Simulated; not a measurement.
# LiRe2H3: what a guessed cell relaxes into

Aim: relax a trial structure of LiRe2H3 and see where it ends, then test the end with a random kick.

Computed with an electronic-structure code (DFT PBE, scalar-relativistic, plane waves, PAW, unless a step's input says otherwise).

1 further run of the same task is left out (it didn't finish).

### Step 1. The starting structure

The structure is hexagonal, space group P6mm (No. 183). The conventional cell has a = 4.707 Å, b = 4.707 Å, c = 3.306 Å, α = 90.00°, β = 90.00°, γ = 120.00°. Li (site symmetry 6mm) is surrounded by 6 Re at 2.73 Å and 12 H at 2.75 to 3.02 Å. Around Re (site symmetry 3m) lie 6 H at 2.13 to 2.15 Å. H (site symmetry 2mm) is surrounded by 4 Re at 2.13 to 2.15 Å and 4 Li at 2.75 to 3.02 Å.

Structure file:

```xyz
6
Lattice="4.7074 0.0000 0.0000 -2.3537 4.0767 0.0000 0.0000 0.0000 3.3063" Properties=species:S:1:pos:R:3 pbc="T T T"
Li    0.0000    0.0000    2.9387
Re    2.3537    1.3589    3.1844
Re    0.0000    2.7178    3.1844
H     1.1768    2.0384    1.5193
H     2.3537    0.0000    1.5193
H    -1.1768    2.0384    1.5193
```

Recipe of the guess: species swapped into a database cell of ErCo3Ge2 (P6mm, No. 183), with Li on the Er sites, H on the Co sites and Re on the Ge sites. Lengths come from tabulated atomic sizes and are only a guess.

### Step 2. The guess as it stands, on a coarse mesh

The input, input.yaml:

```yaml
crystal:
  lattice:
    - [4.70737522, 0.0, 0.0]
    - [-2.35368761, 4.07670652, 0.0]
    - [0.0, 0.0, 3.30631702]
  atoms:
    - { symbol: Li, position: [0.0, 0.0, 0.88881302] }
    - { symbol: Re, position: [0.66666667, 0.33333333, 0.96313798] }
    - { symbol: Re, position: [0.33333333, 0.66666667, 0.96313798] }
    - { symbol: H, position: [0.5, 0.5, 0.45951599] }
    - { symbol: H, position: [0.5, 0.0, 0.45951599] }
    - { symbol: H, position: [0.0, 0.5, 0.45951599] }
basis:
  ecutwfc: 420
kpoints:
  mp_grid: { grid: [6, 6, 6] }
hamiltonian:
  xc: pbe
scf:
  occupations: { method: gaussian, width: 0.1 }
  lower_state_search: "off"
output:
  forces: true
  stress: true
  eigenvalues: true
```

On the command line:

```console
> dft run input.yaml --threads 1 --pin off --max-ram 2048MiB --backend cpu --events-out ev --progress --plain --runs-dir out
```

The program printed, cut to the lines that bear on the results:

```text
[...]
SCF converged after 6 iterations
Free energy (F): -21984.761915 eV
[...]
E sigma→0 (E₀):  -21984.750478 eV
Entropy (-TS):   -0.022874 eV (-3.812 meV/atom)
Fermi energy:    11.445595 eV
[...]
--- Forces (eV/Å), atoms counted from 1 ---
  atom   1  Li     0.00000000     0.00000000    -0.33132054
  atom   2  Re     0.00000000     0.00000000     0.16612083
  atom   3  Re     0.00000000    -0.00000000     0.16612083
  atom   4  H      0.00000000    -0.00000000    -0.00030323
  atom   5  H     -0.00000000     0.00000000    -0.00030323
  atom   6  H      0.00000000     0.00000000    -0.00030323
[...]
--- Stress (GPa, compression-positive) ---
      -12.346630       0.000000       0.000000
        0.000000     -12.346630       0.000000
        0.000000       0.000000     -25.427616
  P = ⅓ Tr σ = -16.7070 GPa (-167.070 kbar)
--- Band table (eV; the first three rows and the last of 28) ---
  k-point 0: bands = ["-68.5617", "-68.4947", "-33.6769", "-30.5904", "-30.5904", "-30.4819", "-30.3729", "-30.1157", "-30.1157", "1.7283", "7.3750", "7.3750", "7.6711", "8.8847", "9.1006", "9.1006", "10.2005", "10.2005", "12.4685", "12.4685", "12.5329", "12.5329", "17.3342", "18.1364"]
[...]
```

Run time: 2.3 s. Hardware: 1 thread of Intel Xeon Platinum 8488C (Sapphire Rapids), shared host; peak memory 0.41 GiB.

The probe gives pressure -16.7 GPa, largest force 0.33 eV/Å, gap on this mesh none (metal). A guess like this is first relaxed loosely on the coarse mesh.

### Step 3. A loose first relaxation

Changes to input.yaml since step 2:

```diff
@@ -25 +25,6 @@
   eigenvalues: true
+relax:
+  adjacent_minimum: "off"
+  f_tol: 0.04
+  max_steps: 70
+  cell: { stress_tol: 0.4 }
```

On the command line:

```console
> dft run input.yaml --threads 1 --pin off --max-ram 2048MiB --backend cpu --events-out ev --progress --plain --runs-dir out
```

The program printed:

```text
Warning: RAYON_NUM_THREADS=1 ignored (pool sized by the plan → 1); use --threads N
Engine: dft, x86_64-unknown-linux-gnu
Pseudopotentials: kind: paw
Pseudopotential: Li, paw, valence charge 3, recommended cutoff 420 eV (normal), Li.paw
Pseudopotential: Re, paw, valence charge 15, recommended cutoff 420 eV (normal), Re.paw
Pseudopotential: H, paw, valence charge 1, recommended cutoff 420 eV (normal), H.paw
Functional definition: PBE
  parameter kappa = 0.804
  parameter beta = 0.06672455060314922
  exchange = pbe_x(kappa = kappa, mu = beta*pi^2/3)
  correlation = pbe_c(beta = beta)
Crystal: 6 atoms, lattice volume = 63.450 Å³
Basis set: ecut = 420 eV, 1265 PW (Γ), exchange–correlation on 64×64×48 points (8 copies of the dense FFT grid, shifted against one another)
Bands: 24, of which v1, the nominal top of the filled ones, is band 18 counted from 1 (17 counted from 0)
Symmetry: 12 space group operations
Space group: P6mm (ITA 183), of the structure as read, at distance tolerance 4.0e-5 Å
k-points: 28 of 216 (time reversal used)
Non-local potential: Li, projectors of the file, l = 0: 3, l = 1: 2, l = 2: 1
Non-local potential: Re, projectors of the file, l = 0: 3, l = 1: 2, l = 2: 2, l = 3: 1
Non-local potential: H, projectors of the file, l = 0: 2, l = 1: 1
PAW form: soft (Blöchl's): semilocal exchange-correlation on the pseudo side does not see the compensation charge
PAW one-centre angular grid: Li, 110 points (default); XC on 64 Gauss nodes
PAW one-centre angular grid: Re, 590 points (default); XC on 64 Gauss nodes
PAW one-centre angular grid: H, 110 points (default); XC on 64 Gauss nodes
Initial density: superposition of atomic densities (neutral atoms: chi_scale 0, normalization atom), corrected by the library's trained network
Initial wavefunctions: pseudopotential atomic-orbital guess
Functional: x = pbe(κ = 0.804, μ = 0.2195149727645171), c = pbe(β = 0.06672455060314922)
SCF iter   1: F=—  HF=-21984.761895 eV  |F-HF|=—  |Δ(HF+E_count)|=         —  Δρ=1.10e-2  dr2=3.29e-2  ethr=1.77e-3  ⟨swp⟩=5.0  Hψ=2701  notcnv=0
preconditioner: auto → LDOS  [metal: Δε(μ)=0.011 eV  Ē_g=5.921 eV  σ=0.100 eV  W_gap=0.06  n_scr=20 (ndim 8)  ℏωp=19.8 eV  f_vac=0.024  D(μ)=4.60/eV (n_scr^D=44)  β→1.0]
SCF iter   2: F=—  HF=-21984.763618 eV  |F-HF|=—  |Δ(HF+E_count)|=   1.72e-3  Δρ=3.08e-3  dr2=5.01e-3  ethr=9.15e-5  ⟨swp⟩=2.3  Hψ=1337  notcnv=0  defer=15
SCF iter   3: F=—  HF=-21984.761994 eV  |F-HF|=—  |Δ(HF+E_count)|=   1.62e-3  Δρ=8.61e-4  dr2=4.39e-4  ethr=1.39e-5  ⟨swp⟩=2.3  Hψ=1083  notcnv=0  defer=15
SCF iter   4: F=—  HF=-21984.761928 eV  |F-HF|=—  |Δ(HF+E_count)|=   6.55e-5  Δρ=1.82e-4  dr2=1.72e-5  ethr=1.22e-6  ⟨swp⟩=2.3  Hψ=950  notcnv=0  defer=15
SCF iter   5: F=—  HF=-21984.761915 eV  |F-HF|=—  |Δ(HF+E_count)|=   1.30e-5  Δρ=3.22e-5  dr2=9.16e-7  ethr=4.78e-8  ⟨swp⟩=2.1  Hψ=854  notcnv=0  defer=15
SCF iter   6: F=-21984.761915 eV  HF=-21984.761915 eV  |F-HF|=3.65e-9  |Δ(HF+E_count)|=   1.45e-7  Δρ=5.73e-6  dr2=2.23e-8  ethr=2.78e-10  ⟨swp⟩=8.1  Hψ=2922  notcnv=0
SCF 1 converged in 6 iterations: F = -21984.761915 eV  dr2 = 2.23e-8
relax step   1: F+E_penalty+E_count = -21984.76191531 eV  Δ(F+E_penalty+E_count) = +0.000e0 eV  max|allowed force component| = 3.313e-1 eV/Å  Δτ_max = 0.0000 Å  P = -16.707 GPa  Ω = 63.450 Å³  (6 SCF iters, dr2 threshold 1.00e-7 eV, accepted)
Crystal: 6 atoms, lattice volume = 57.837 Å³
Basis set: ecut = 420 eV, 1121 PW (Γ), exchange–correlation on 64×64×48 points (8 copies of the dense FFT grid, shifted against one another)
Initial density: handed on by an earlier stage of this run
Initial wavefunctions: those handed on with the density
iter 1 solved again at ethr=3.84e-5 eV; its pass at ethr=3.10e-3 eV (dr2=1.38e-2 eV) is discarded
SCF iter   1: F=—  HF=-21985.307148 eV  |F-HF|=—  |Δ(HF+E_count)|=         —  Δρ=5.83e-3  dr2=1.43e-2  ethr=3.84e-5  ⟨swp⟩=2.3  Hψ=3708  notcnv=0
preconditioner: auto → none  [metal: Δε(μ)=0.022 eV  Ē_g=6.514 eV  σ=0.100 eV  W_gap=0.12  n_scr=8 (ndim 8)  ℏωp=20.7 eV  f_vac=0.009  D(μ)=4.43/eV (n_scr^D=44)]
SCF iter   2: F=—  HF=-21985.303897 eV  |F-HF|=—  |Δ(HF+E_count)|=   3.25e-3  Δρ=2.51e-3  dr2=2.05e-3  ethr=3.84e-5  ⟨swp⟩=2.0  Hψ=743  notcnv=0
SCF iter   3: F=—  HF=-21985.303631 eV  |F-HF|=—  |Δ(HF+E_count)|=   2.66e-4  Δρ=4.94e-4  dr2=1.04e-4  ethr=5.69e-6  ⟨swp⟩=2.1  Hψ=767  notcnv=0
SCF iter   4: F=—  HF=-21985.303601 eV  |F-HF|=—  |Δ(HF+E_count)|=   3.02e-5  Δρ=8.18e-5  dr2=3.23e-6  ethr=2.88e-7  ⟨swp⟩=2.0  Hψ=900  notcnv=0
iter 5 did not close the SCF: its close was put off for the readings that it lacked (scf_convergence_deferred on its scf_iter line)
SCF iter   5: F=-21985.303601 eV  HF=-21985.303601 eV  |F-HF|=6.36e-8  |Δ(HF+E_count)|=   3.87e-7  Δρ=1.66e-5  dr2=6.01e-8  ethr=8.98e-9  ⟨swp⟩=2.0  Hψ=866  notcnv=0
SCF iter   6: F=-21985.303601 eV  HF=-21985.303601 eV  |F-HF|=2.20e-9  |Δ(HF+E_count)|=   7.04e-8  Δρ=2.68e-6  dr2=1.39e-9  ethr=1.67e-10  ⟨swp⟩=2.0  Hψ=2129  notcnv=0
SCF 2 converged in 6 iterations: F = -21985.303601 eV  dr2 = 1.39e-9
relax step   2: F+E_penalty+E_count = -21985.30360099 eV  Δ(F+E_penalty+E_count) = -5.417e-1 eV  max|allowed force component| = 4.943e-1 eV/Å  Δτ_max = 0.0319 Å  P = -6.152 GPa  Ω = 57.837 Å³  energy of the carried Pulay correction = +5.500e-3 eV  (6 SCF iters, dr2 threshold 6.00e-7 eV, accepted)
Crystal: 6 atoms, lattice volume = 54.864 Å³
Basis set: ecut = 420 eV, 1071 PW (Γ), exchange–correlation on 64×64×48 points (8 copies of the dense FFT grid, shifted against one another)
iter 1 solved again at ethr=2.05e-4 eV; its pass at ethr=3.10e-3 eV (dr2=7.38e-2 eV) is discarded
SCF iter   1: F=—  HF=-21985.620588 eV  |F-HF|=—  |Δ(HF+E_count)|=         —  Δρ=1.04e-2  dr2=7.76e-2  ethr=2.05e-4  ⟨swp⟩=1.0  Hψ=3579  notcnv=0
preconditioner: auto → none  [metal: Δε(μ)=0.032 eV  Ē_g=6.927 eV  σ=0.100 eV  W_gap=0.18  n_scr=8 (ndim 8)  ℏωp=21.3 eV  f_vac=0.005  D(μ)=4.42/eV (n_scr^D=56)]
SCF iter   2: F=—  HF=-21985.600610 eV  |F-HF|=—  |Δ(HF+E_count)|=   2.00e-2  Δρ=3.30e-3  dr2=4.19e-3  ethr=2.05e-4  ⟨swp⟩=2.1  Hψ=1068  notcnv=0
SCF iter   3: F=—  HF=-21985.599992 eV  |F-HF|=—  |Δ(HF+E_count)|=   6.18e-4  Δρ=1.62e-3  dr2=5.60e-4  ethr=1.17e-5  ⟨swp⟩=1.8  Hψ=776  notcnv=0
SCF iter   4: F=—  HF=-21985.600078 eV  |F-HF|=—  |Δ(HF+E_count)|=   8.58e-5  Δρ=1.76e-4  dr2=7.01e-6  ethr=1.56e-6  ⟨swp⟩=2.1  Hψ=831  notcnv=0
iter 5 did not close the SCF: its close was put off for the readings that it lacked (scf_convergence_deferred on its scf_iter line)
SCF iter   5: F=-21985.600081 eV  HF=-21985.600081 eV  |F-HF|=2.02e-8  |Δ(HF+E_count)|=   3.53e-6  Δρ=2.20e-5  dr2=1.60e-7  ethr=1.95e-8  ⟨swp⟩=2.1  Hψ=948  notcnv=0
SCF iter   6: F=-21985.600081 eV  HF=-21985.600081 eV  |F-HF|=6.16e-9  |Δ(HF+E_count)|=   6.89e-8  Δρ=4.31e-6  dr2=1.14e-8  ethr=4.45e-10  ⟨swp⟩=2.9  Hψ=2478  notcnv=0
SCF 3 converged in 6 iterations: F = -21985.600081 eV  dr2 = 1.14e-8
relax step   3: F+E_penalty+E_count = -21985.60008146 eV  Δ(F+E_penalty+E_count) = -2.965e-1 eV  max|allowed force component| = 7.859e-1 eV/Å  Δτ_max = 0.1236 Å  P = +0.745 GPa  Ω = 54.864 Å³  energy of the carried Pulay correction = +8.625e-3 eV  (6 SCF iters, dr2 threshold 6.00e-7 eV, accepted)
[... 11 lines left out ...]
relax step   4: F+E_penalty+E_count = -21985.84454770 eV  Δ(F+E_penalty+E_count) = -2.445e-1 eV  max|allowed force component| = 9.784e-1 eV/Å  Δτ_max = 0.1953 Å  P = +1.868 GPa  Ω = 54.078 Å³  energy of the carried Pulay correction = +9.478e-3 eV  (6 SCF iters, dr2 threshold 6.00e-7 eV, accepted)
[... 11 lines left out ...]
relax step   5: F+E_penalty+E_count = -21986.04725450 eV  Δ(F+E_penalty+E_count) = -2.027e-1 eV  max|allowed force component| = 9.781e-1 eV/Å  Δτ_max = 0.2000 Å  P = +2.236 GPa  Ω = 53.575 Å³  energy of the carried Pulay correction = +1.003e-2 eV  (6 SCF iters, dr2 threshold 6.00e-7 eV, accepted)
[... 12 lines left out ...]
relax step   6: F+E_penalty+E_count = -21986.23390890 eV  Δ(F+E_penalty+E_count) = -1.867e-1 eV  max|allowed force component| = 7.769e-1 eV/Å  Δτ_max = 0.1950 Å  P = -0.204 GPa  Ω = 53.889 Å³  energy of the carried Pulay correction = +9.685e-3 eV  (6 SCF iters, dr2 threshold 6.00e-7 eV, accepted)
[... 12 lines left out ...]
relax step   7: F+E_penalty+E_count = -21986.36863349 eV  Δ(F+E_penalty+E_count) = -1.347e-1 eV  max|allowed force component| = 4.623e-1 eV/Å  Δτ_max = 0.2000 Å  P = +0.391 GPa  Ω = 53.430 Å³  energy of the carried Pulay correction = +1.019e-2 eV  (6 SCF iters, dr2 threshold 6.00e-7 eV, accepted)
[... 11 lines left out ...]
relax step   8: F+E_penalty+E_count = -21986.42681940 eV  Δ(F+E_penalty+E_count) = -5.819e-2 eV  max|allowed force component| = 6.506e-2 eV/Å  Δτ_max = 0.2000 Å  P = -0.015 GPa  Ω = 53.404 Å³  energy of the carried Pulay correction = +1.022e-2 eV  (6 SCF iters, dr2 threshold 6.00e-7 eV, accepted)
[... 12 lines left out ...]
relax step   9: F+E_penalty+E_count = -21986.42811105 eV  Δ(F+E_penalty+E_count) = -1.292e-3 eV  max|allowed force component| = 2.087e-3 eV/Å  Δτ_max = 0.0319 Å  P = -0.005 GPa  Ω = 53.397 Å³  energy of the carried Pulay correction = +1.023e-2 eV  (6 SCF iters, dr2 threshold 2.65e-7 eV, accepted)
Basis set: ecut = 420 eV, 1023 PW (Γ), exchange–correlation on 64×64×40 points (8 copies of the dense FFT grid, shifted against one another)
Initial wavefunctions: pseudopotential atomic-orbital guess (no wavefunctions were taken with the density)
iter 1 solved again at ethr=1.09e-7 eV; its pass at ethr=3.10e-3 eV (dr2=3.92e-5 eV) is discarded
SCF iter   1: F=—  HF=-21986.419560 eV  |F-HF|=—  |Δ(HF+E_count)|=         —  Δρ=6.22e-4  dr2=2.63e-5  ethr=1.09e-7  ⟨swp⟩=3.0  Hψ=4223  notcnv=0
SCF iter   2: F=—  HF=-21986.419569 eV  |F-HF|=—  |Δ(HF+E_count)|=   8.75e-6  Δρ=2.99e-4  dr2=5.37e-6  ethr=7.32e-8  ⟨swp⟩=2.0  Hψ=1080  notcnv=0
SCF iter   3: F=—  HF=-21986.419575 eV  |F-HF|=—  |Δ(HF+E_count)|=   5.57e-6  Δρ=2.54e-5  dr2=8.58e-8  ethr=1.49e-8  ⟨swp⟩=2.0  Hψ=1123  notcnv=0
SCF iter   4: F=—  HF=-21986.419575 eV  |F-HF|=—  |Δ(HF+E_count)|=   7.16e-7  Δρ=5.36e-6  dr2=3.41e-9  ethr=2.38e-10  ⟨swp⟩=2.0  Hψ=925  notcnv=0
iter 5 did not close the SCF: its close was put off for the readings that it lacked (scf_convergence_deferred on its scf_iter line)
SCF iter   5: F=-21986.419575 eV  HF=-21986.419575 eV  |F-HF|=2.91e-11  |Δ(HF+E_count)|=   3.73e-9  Δρ=5.73e-7  dr2=4.75e-11  ethr=9.47e-12  ⟨swp⟩=2.5  Hψ=1002  notcnv=0
SCF iter   6: F=-21986.419575 eV  HF=-21986.419575 eV  |F-HF|=7.28e-12  |Δ(HF+E_count)|=  3.27e-11  Δρ=6.89e-8  dr2=1.96e-12  ethr=1.00e-12  ⟨swp⟩=2.0  Hψ=1947  notcnv=0
SCF 10 converged in 6 iterations: F = -21986.419575 eV  dr2 = 1.96e-12
relax step  10: F+E_penalty+E_count = -21986.41957538 eV  Δ(F+E_penalty+E_count) = +8.536e-3 eV  max|allowed force component| = 2.088e-3 eV/Å  Δτ_max = 0.0000 Å  P = -0.044 GPa  Ω = 53.397 Å³  stress off target by 6.61e-2 GPa  SCF on the basis re-selected at this cell (its energy is not comparable with the rows above)  (6 SCF iters)
basis re-selected at this cell: Δ(F+E_penalty+E_count) = +8.536e-3 eV, ΔP = -0.039 GPa vs the last step (what re-selecting the basis moved, of the pressure what is left beyond the Pulay correction that the steps carried, after the strain that the cell walked since its last selection, with what the two solves' SCF thresholds leave and, on support functions, any second-order correction that the steps lacked; it is no measure of the basis error at this ecutwfc). The dense FFT grid was sized anew with the basis: this SCF ran on 32×32×20 points, the steps before it on 32×32×24, so part of this shift can come from that change (see relax.cell in the input reference). This SCF's stress stands 6.61e-2 GPa from its target on what of the cell is left free (relax.cell.stress_tol is 4.00e-1 GPa) and its largest allowed force component is 2.09e-3 eV/Å (relax.f_tol is 4.00e-2 eV/Å): within both
SCF converged after 6 iterations
Free energy (F): -21986.419575 eV
Harris-Foulkes:  -21986.419575 eV  (|F-HF|=7.28e-12)
Internal energy: -21986.408690 eV  (E = F + TS)
E sigma→0 (E₀):  -21986.414133 eV
Entropy (-TS):   -0.010885 eV (-1.814 meV/atom)
Fermi energy:    14.427472 eV
--- Per-component energies (eV) ---
  E_band       = -463.797390
  E_kinetic    = 1144.234127
  E_local      = -2632.069601  (includes V_loc(G=0)·N_el)
  E_nonlocal   = 71.978288
  E_hartree    = 954.762462
  E_xc         = -844.369202
  E_vxc        = -655.531843  (∫ρ·V_xc dr)
  E_paw        = -17341.363080  (= ΣΔE_a)
  E_vpaw       = -301.929915  (= ΣTr[D̂ρ^β])
  E_aug_tail   = -0.003334  (compensation charges beyond the density's cutoff)
  E_ewald      = -3339.578351
  E_smearing   = -0.010885  (= −TS)
  E_closure    = 0.000000  (closes the sum)
  Σ components = -21986.419575   (vs F -21986.419575, Δ=0.00e0)
--- Forces (eV/Å), atoms counted from 1 ---
  atom   1  Li    -0.00000000     0.00000000    -0.00208779
  atom   2  Re    -0.00000000     0.00000000    -0.00053378
  atom   3  Re     0.00000000    -0.00000000    -0.00053378
  atom   4  H      0.00000000    -0.00000000     0.00105178
  atom   5  H      0.00000000    -0.00000000     0.00105178
  atom   6  H      0.00000000    -0.00000000     0.00105178
  max |Σ_I F_I| component: 1.85e-9 eV/Å
--- Stress (GPa, compression-positive) ---
       -0.032318      -0.000000      -0.000000
       -0.000000      -0.032318      -0.000000
       -0.000000      -0.000000      -0.066110
  P = ⅓ Tr σ = -0.0436 GPa (-0.436 kbar)
--- Band table (eV; the first three rows and the last of 28) ---
  k-point 0: bands = ["-65.4627", "-65.3701", "-31.0393", "-27.6629", "-27.6629", "-27.2759", "-27.1375", "-27.0470", "-27.0470", "3.1143", "9.0264", "9.0264", "10.0405", "10.5169", "11.5946", "11.5946", "13.5966", "13.5966", "15.8809", "15.8809", "16.0335", "16.0335", "19.8137", "21.3954"]
  k-point 1: bands = ["-65.4577", "-65.3655", "-31.0366", "-27.6491", "-27.6491", "-27.3857", "-27.2323", "-27.0383", "-27.0383", "3.8402", "8.3790", "8.3790", "10.2299", "11.6418", "11.7994", "11.7994", "13.1164", "13.1164", "15.2160", "15.2160", "17.6425", "17.6425", "19.5071", "21.4265"]
  k-point 2: bands = ["-65.4478", "-65.3561", "-31.0313", "-27.6213", "-27.6213", "-27.6004", "-27.4185", "-27.0209", "-27.0209", "5.6961", "7.2914", "7.2914", "10.0994", "12.2945", "12.2945", "13.0180", "13.0180", "13.9404", "13.9404", "14.7527", "18.1839", "20.4496", "20.4496", "20.8974"]
  k-point 27: bands = ["-65.3973", "-65.3973", "-31.0280", "-27.6747", "-27.6084", "-27.6084", "-27.3129", "-27.3129", "-26.9399", "6.3591", "6.9740", "6.9740", "10.7149", "11.5113", "11.5113", "14.4029", "15.5737", "15.5737", "15.6240", "15.6324", "15.6324", "17.8075", "18.8833", "18.8833"]
--- Relaxed structure (9 steps of the walk, 9 accepted, 1 SCFs on fresh bases) ---
  F+E_penalty+E_count = -21986.41957538 eV   max|allowed force component| = 2.088e-3 eV/Å   (the final SCF, on the basis selected at the relaxed cell)
  cell:  # Å, volume = 53.3966 Å³
    - [4.601343655010722, 0.0, 2.9360188201901953e-34]
    - [-2.300671827505361, 3.9848804967816256, -1.4680094100950976e-34]
    - [2.0621702221095323e-34, 0.0, 2.912148730584039]
  atoms:
    - { symbol: Li, position: [-7.108895444467542e-34, 3.590742906487621e-34, 0.5326071351794034] }
    - { symbol: Re, position: [0.6666666666666667, 0.33333333333333337, 1.0322909223343695] }
    - { symbol: Re, position: [0.33333333333333337, 0.6666666666666667, 1.0322909223343695] }
    - { symbol: H, position: [0.5, 0.5, 0.5321493233839523] }
    - { symbol: H, position: [0.5, -1.2614350365870168e-34, 0.5321493233839523] }
    - { symbol: H, position: [-2.3849174734060698e-35, 0.5, 0.5321493233839523] }
```

Run time: 32 s. Hardware: 1 thread of Intel Xeon Platinum 8488C (Sapphire Rapids), shared host; peak memory 0.44 GiB.

Step by step:

| step | E - E(step 1) (eV/cell) | largest force component (eV/Å) | pressure (GPa) | volume (Å³) |
| --- | --- | --- | --- | --- |
| 1 | 0.0000 | 0.3313 | -16.71 | 63.45 |
| 2 | -0.5417 | 0.4943 | -6.15 | 57.84 |
| 3 | -0.8382 | 0.7859 | 0.74 | 54.86 |
| 4 | -1.0826 | 0.9784 | 1.87 | 54.08 |
| 5 | -1.2853 | 0.9781 | 2.24 | 53.58 |
| 6 | -1.4720 | 0.7769 | -0.20 | 53.89 |
| 7 | -1.6067 | 0.4623 | 0.39 | 53.43 |
| 8 | -1.6649 | 0.0651 | -0.01 | 53.40 |
| 9 | -1.6662 | 0.0021 | 0.00 | 53.40 |
| 10 | -1.6577 | 0.0021 | -0.04 | 53.40 |

Step 1 is the start. Step 10 repeats the geometry before it on a plane-wave basis chosen anew for that cell, so its energy need not be comparable with the rows above.

|  | before | after | change |
| --- | --- | --- | --- |
| a (Å) | 4.707 | 4.601 | -2.3 % |
| b (Å) | 4.707 | 4.601 | -2.3 % |
| c (Å) | 3.306 | 2.912 | -11.9 % |
| volume (Å³/atom) | 10.58 | 8.90 | -15.8 % |
| shortest distance (Å) | 2.131 | 1.971 | -7.5 % |
| space group (0.01 Å) | P6mm | P6/mmm | changed |

The run keeps the 12 symmetry operations of the start, so it could not have lowered the symmetry.

(Continued in part 2 of 3.)
